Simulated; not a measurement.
# ZrB2: stress in a strained cell

Aim: deform ZrB2 (equal xx and yy strain of +2 %) and compute stress, forces and field gradients with LAPW, PAW and all-electron datasets made for the crystal.

Program: an electronic-structure code. Level of theory: DFT LDA, scalar-relativistic. These are calculated values, not measurements.

## (1) The starting structure

Symmetry: P6/mmm, No. 191, hexagonal system. The conventional cell has a = 3.165 Å, b = 3.165 Å, c = 3.520 Å, α = 90.00°, β = 90.00°, γ = 120.00°. Zr (site symmetry 6/mmm) is surrounded by 12 B at 2.54 Å. Around B (site symmetry -6m2) lie 3 B at 1.83 Å and 6 Zr at 2.54 Å.

Coordinates:

```
Zr B
1.0
     3.16500    0.00000    0.00000
    -1.58250    2.74097    0.00000
     0.00000    0.00000    3.52000
Zr B
1 2
Direct
  0.00000 0.00000 0.00000
  0.33333 0.66667 0.50000
  0.66667 0.33333 0.50000
```

Atoms are numbered in the order of the input: Zr1, B2, B3.

## (2) The deformed structure

Space group P6/mmm before, P6/mmm after.

## (3) All-electron LAPW

The input, input.yaml:

```yaml
crystal:
  lattice:
    - [3.228299822, 0.0, 0.0]
    - [-1.6141499111, 2.7957896569, 0.0]
    - [0.0, 0.0, 3.52]
  atoms:
    - { symbol: Zr, position: [0.0, 0.0, 0.0] }
    - { symbol: B, position: [0.3333333333, 0.6666666667, 0.5] }
    - { symbol: B, position: [0.6666666667, 0.3333333333, 0.5] }
kpoints:
  mp_grid: { grid: [12, 12, 9] }
  band_path:
    path:
      - [0.0, 0.0, 0.0]
      - [0.5, 0.0, 0.0]
      - [0.3333333333, 0.3333333333, 0.0]
      - [0.0, 0.0, 0.0]
      - [0.0, 0.0, 0.5]
      - [0.5, 0.0, 0.5]
      - [0.3333333333, 0.3333333333, 0.5]
      - [0.0, 0.0, 0.5]
      - [0.5, 0.0, 0.5]
    npoints: 5
scf:
  occupations: { method: fermi_dirac, width: 0.05 }
hamiltonian:
  xc: lda
  pseudopotentials: { kind: all_electron, lapw: { basis_error: 0.001 } }
output:
  forces: true
  stress: true
  eigenvalues: true
```

Run with:

```console
> dft run input.yaml --threads 1 --pin off --max-ram 6144MiB --backend cpu --events-out ev --progress --plain --runs-dir out
```

The log of the run, shortened:

```text
LAPW: plane waves up to 8.493 Å⁻¹, error target 1.0e-3 eV per atom; small_component_spin mean_spin; B in spheres of 0.932 Å, 5 of its electrons in bands, Dirac shells []; Zr in spheres of 1.261 Å, 30 of its electrons in bands, Dirac shells []
[...]
Pseudopotentials: kind: all_electron
Pseudopotential: Zr, LAPW, valence charge 30, Koelling and Harmon's equation, gaussian nucleus
Pseudopotential: B, LAPW, valence charge 5, Koelling and Harmon's equation, gaussian nucleus
Functional definition: SPW92
[...]
Crystal: 3 atoms, lattice volume = 31.770 Å³
Basis set: ecut = 274.8023810730779 eV, 339 PW (Γ), exchange–correlation at level 2
Bands: 24, of which v1, the nominal top of the filled ones, is band 20 counted from 1 (19 counted from 0)
Symmetry: 24 space group operations
Space group: P6/mmm (ITA 191), of the structure as read, at distance tolerance 3.2e-5 Å
k-points: 95 of 1296
[...]
SCF iter   1: F=—  HF=-99165.288736 eV  |F-HF|=—  |Δ(HF+E_count)|=         —  Δρ=6.89e-2  dr2=3.05e0  ethr=7.61e-3  ⟨swp⟩=2.0  Hψ=14918  notcnv=0
[...]
the basis was enlarged: its passes take 35.0 KiB over the memory plan, 1 of 1 planned eigensolver slots
[...]
SCF iter   7: F=-99164.182173 eV  HF=-99164.182173 eV  |F-HF|=2.21e-8  |Δ(HF+E_count)|=   5.00e-6  Δρ=8.05e-6  dr2=1.45e-8  ethr=1.00e-8  ⟨swp⟩=3.0  Hψ=6883  notcnv=0
[...]
NSCF: frozen V_eff on 41 k-points
SCF converged after 7 iterations
Free energy (F): -99164.182173 eV
[...]
E sigma→0 (E₀):  -99164.181043 eV
Entropy (-TS):   -0.002259 eV (-0.753 meV/atom)
Fermi energy:    16.511580 eV
[...]
--- Forces (eV/Å), atoms counted from 1 ---
  atom   1  Zr    -0.00000000    -0.00000000     0.00000000
  atom   2  B     -0.00000000    -0.00000000     0.00000000
  atom   3  B      0.00000000     0.00000000     0.00000000
[...]
--- Stress (GPa, compression-positive) ---
      -18.783748       0.000000       0.000000
        0.000000     -18.783748       0.000000
        0.000000       0.000000     -10.484012
  P = ⅓ Tr σ = -16.0172 GPa (-160.172 kbar)
--- Band table (eV; the first three rows and the last of 95) ---
  k-point 0: bands = ["-380.7874", "-294.3913", "-294.3760", "-294.3760", "-154.8796", "-154.8716", "-152.2019", "-152.1991", "-152.1991", "-152.1869", "-152.1869", "-32.1204", "-10.3278", "-9.8591", "-9.8591", "4.0442", "13.7369", "13.7369", "13.9841", "14.3002", "19.6580", "19.6580", [...]
[...]
```

Run time: 17 s. Hardware: 1 thread of Arm Neoverse V2, shared host; peak memory 0.37 GiB.

Result: pressure -16.02 GPa; no gap.

## (4) Frozen-core PAW

The input, input.yaml:

```yaml
crystal:
  lattice:
    - [3.228299822, 0.0, 0.0]
    - [-1.6141499111, 2.7957896569, 0.0]
    - [0.0, 0.0, 3.52]
  atoms:
    - { symbol: Zr, position: [0.0, 0.0, 0.0] }
    - { symbol: B, position: [0.3333333333, 0.6666666667, 0.5] }
    - { symbol: B, position: [0.6666666667, 0.3333333333, 0.5] }
kpoints:
  mp_grid: { grid: [12, 12, 9] }
scf:
  occupations: { method: fermi_dirac, width: 0.05 }
hamiltonian:
  xc: lda
  pseudopotentials: { kind: paw }
output:
  forces: true
  stress: true
  eigenvalues: true
  efg: { contact_densities: true }
```

Run with:

```console
> dft run input.yaml --threads 1 --pin off --max-ram 6144MiB --backend cpu --events-out ev --progress --plain --runs-dir out
```

The log of the run, shortened:

```text
Zr: output.efg is read without spin–orbit coupling, which moves field gradients at and beside such atoms by some per cent and up to a factor of two; PAW files take it under magnetization.noncollinear and magnetization.spin_orbit
[...]
Pseudopotentials: kind: paw
Pseudopotential: Zr, paw, valence charge 12, recommended cutoff 420 eV (normal)
Pseudopotential: B, paw, valence charge 3, recommended cutoff 420 eV (normal)
[... 1 set-up line as earlier in the session ...]
[...]
Crystal: 3 atoms, lattice volume = 31.770 Å³
Basis set: ecut = 420 eV, 635 PW (Γ)
Bands: 13, of which v1, the nominal top of the filled ones, is band 9 counted from 1 (8 counted from 0)
[... 2 set-up lines as earlier in the session ...]
k-points: 95 of 1296
[...]
--- Stress (GPa, compression-positive) ---
      -18.764055       0.000000       0.000000
        0.000000     -18.764055       0.000000
        0.000000       0.000000     -10.520389
  P = ⅓ Tr σ = -16.0162 GPa (-160.162 kbar)
--- PAW observables at the nuclei: V_zz in 10²¹ V/m², potentials from the cell's mean, atoms counted from 1 ---
  atom   1  Zr V_zz =    +4.310572   η = 0.0000   by run symmetry: allowed
            electrostatic potential = -5929.703967 V   contact ρ = 488368.399358 e/Å³
  atom   2  B  V_zz =    -0.043780   η = 0.0000   by run symmetry: allowed
            electrostatic potential = -331.947450 V   contact ρ = 475.331155 e/Å³
  atom   3  B  V_zz =    -0.043780   η = 0.0000   by run symmetry: allowed
            electrostatic potential = -331.947450 V   contact ρ = 475.331155 e/Å³
--- Band table (eV; the first three rows and the last of 95) ---
  k-point 0: bands = ["-33.5684", "-11.7746", "-11.3050", "-11.3050", "2.6027", "12.2977", "12.2977", "12.5433", "12.8607", "18.2151", "18.2151", "19.1530", "19.1530"]
[...]
```

Wall time 2.9 s (1 thread of Arm Neoverse V2, shared host); peak memory 0.36 GiB.

In short: pressure -16.02 GPa; no gap; Vzz Zr1 4.31 (η = 0.00), B2 -0.04 (η = 0.00) (10²¹ V/m²).

## (5) Datasets made for this crystal

Edit input.yaml of step 4 so:

```diff
@@ -15,3 +15,3 @@
   xc: lda
-  pseudopotentials: { kind: paw }
+  pseudopotentials: { kind: all_electron, datasets: crystal }
 output:
```

Run with:

```console
> dft run input.yaml --threads 1 --pin off --max-ram 6144MiB --backend cpu --events-out ev --progress --plain --runs-dir out
```

The log of the run, shortened:

```text
[...]
Zr: output.efg is read without spin–orbit coupling, which moves field gradients at and beside such atoms by some per cent and up to a factor of two; PAW files take it under magnetization.noncollinear and magnetization.spin_orbit
[...]
[... 1 set-up line as earlier in the session ...]
Pseudopotential: Zr, paw, valence charge 12, recommended cutoff 300 eV (normal), Koelling and Harmon's equation, gaussian nucleus
Pseudopotential: B, paw, valence charge 3, recommended cutoff 300 eV (normal), Koelling and Harmon's equation, gaussian nucleus
[... 1 set-up line as earlier in the session ...]
[...]
Crystal: 3 atoms, lattice volume = 31.770 Å³
Basis set: ecut = 300 eV, 387 PW (Γ)
Bands: 13, of which v1, the nominal top of the filled ones, is band 9 counted from 1 (8 counted from 0)
[... 2 set-up lines as earlier in the session ...]
[...]
  atom   3  B      0.00000000     0.00000000     0.00000000
[...]
--- Stress (GPa, compression-positive) ---
      -18.783980       0.000000       0.000000
        0.000000     -18.783980       0.000000
        0.000000       0.000000     -10.482869
  P = ⅓ Tr σ = -16.0169 GPa (-160.169 kbar)
--- PAW observables at the nuclei: V_zz in 10²¹ V/m², potentials from the cell's mean, atoms counted from 1 ---
  atom   1  Zr V_zz =    +4.350536   η = 0.0000   by run symmetry: allowed
            electrostatic potential = -5925.583693 V   contact ρ = 488425.321447 e/Å³
  atom   2  B  V_zz =    -0.017613   η = 0.0000   by run symmetry: allowed
            electrostatic potential = -330.012531 V   contact ρ = 475.361014 e/Å³
  atom   3  B  V_zz =    -0.017613   η = 0.0000   by run symmetry: allowed
            electrostatic potential = -330.012531 V   contact ρ = 475.361014 e/Å³
--- Band table (eV; the first three rows and the last of 95) ---
  k-point 0: bands = ["-32.1203", "-10.3275", "-9.8591", "-9.8591", "4.0443", "13.7368", "13.7368", "13.9841", "14.3002", "19.6581", "19.6581"]
[...]
```

It took 7.1 s on 1 thread of Arm Neoverse V2, shared host; peak memory 0.44 GiB.

Result: pressure -16.02 GPa; no gap; Vzz Zr1 4.35 (η = 0.00), B2 -0.02 (η = 0.00) (10²¹ V/m²).

## (6) Stress and forces compared

Stress (GPa, compression positive):

| method | xx | yy | zz | yz | xz | xy |
| --- | --- | --- | --- | --- | --- | --- |
| LAPW | -18.78 | -18.78 | -10.48 | 0.00 | 0.00 | 0.00 |
| PAW | -18.76 | -18.76 | -10.52 | 0.00 | 0.00 | 0.00 |
| crystal datasets | -18.78 | -18.78 | -10.48 | 0.00 | 0.00 | 0.00 |

| method | pressure (GPa) | Vzz Zr1 (10²¹ V/m²) | Vzz B2 (10²¹ V/m²) | SCF cycles, all passes |
| --- | --- | --- | --- | --- |
| LAPW | -16.02 | – | – | 7 |
| PAW | -16.02 | 4.31 | -0.04 | 6 |
| crystal datasets | -16.02 | 4.35 | -0.02 | 8 |

## (7) Results

| quantity | value |
| --- | --- |
| pressure | LAPW -16.02, PAW -16.02, crystal datasets -16.02 GPa |
| largest shear or deviatoric stress (LAPW) | 5.53 GPa |

The largest part of the stress beyond the pressure is 5.53 GPa in size, in the zz component; the atoms are carried along and not relaxed. No run of the undeformed cell stands beside it, so the pressure holds what the given cell had before the change. PAW: stress within 0.04 GPa of LAPW. Crystal datasets: stress within 0.01 GPa of LAPW.
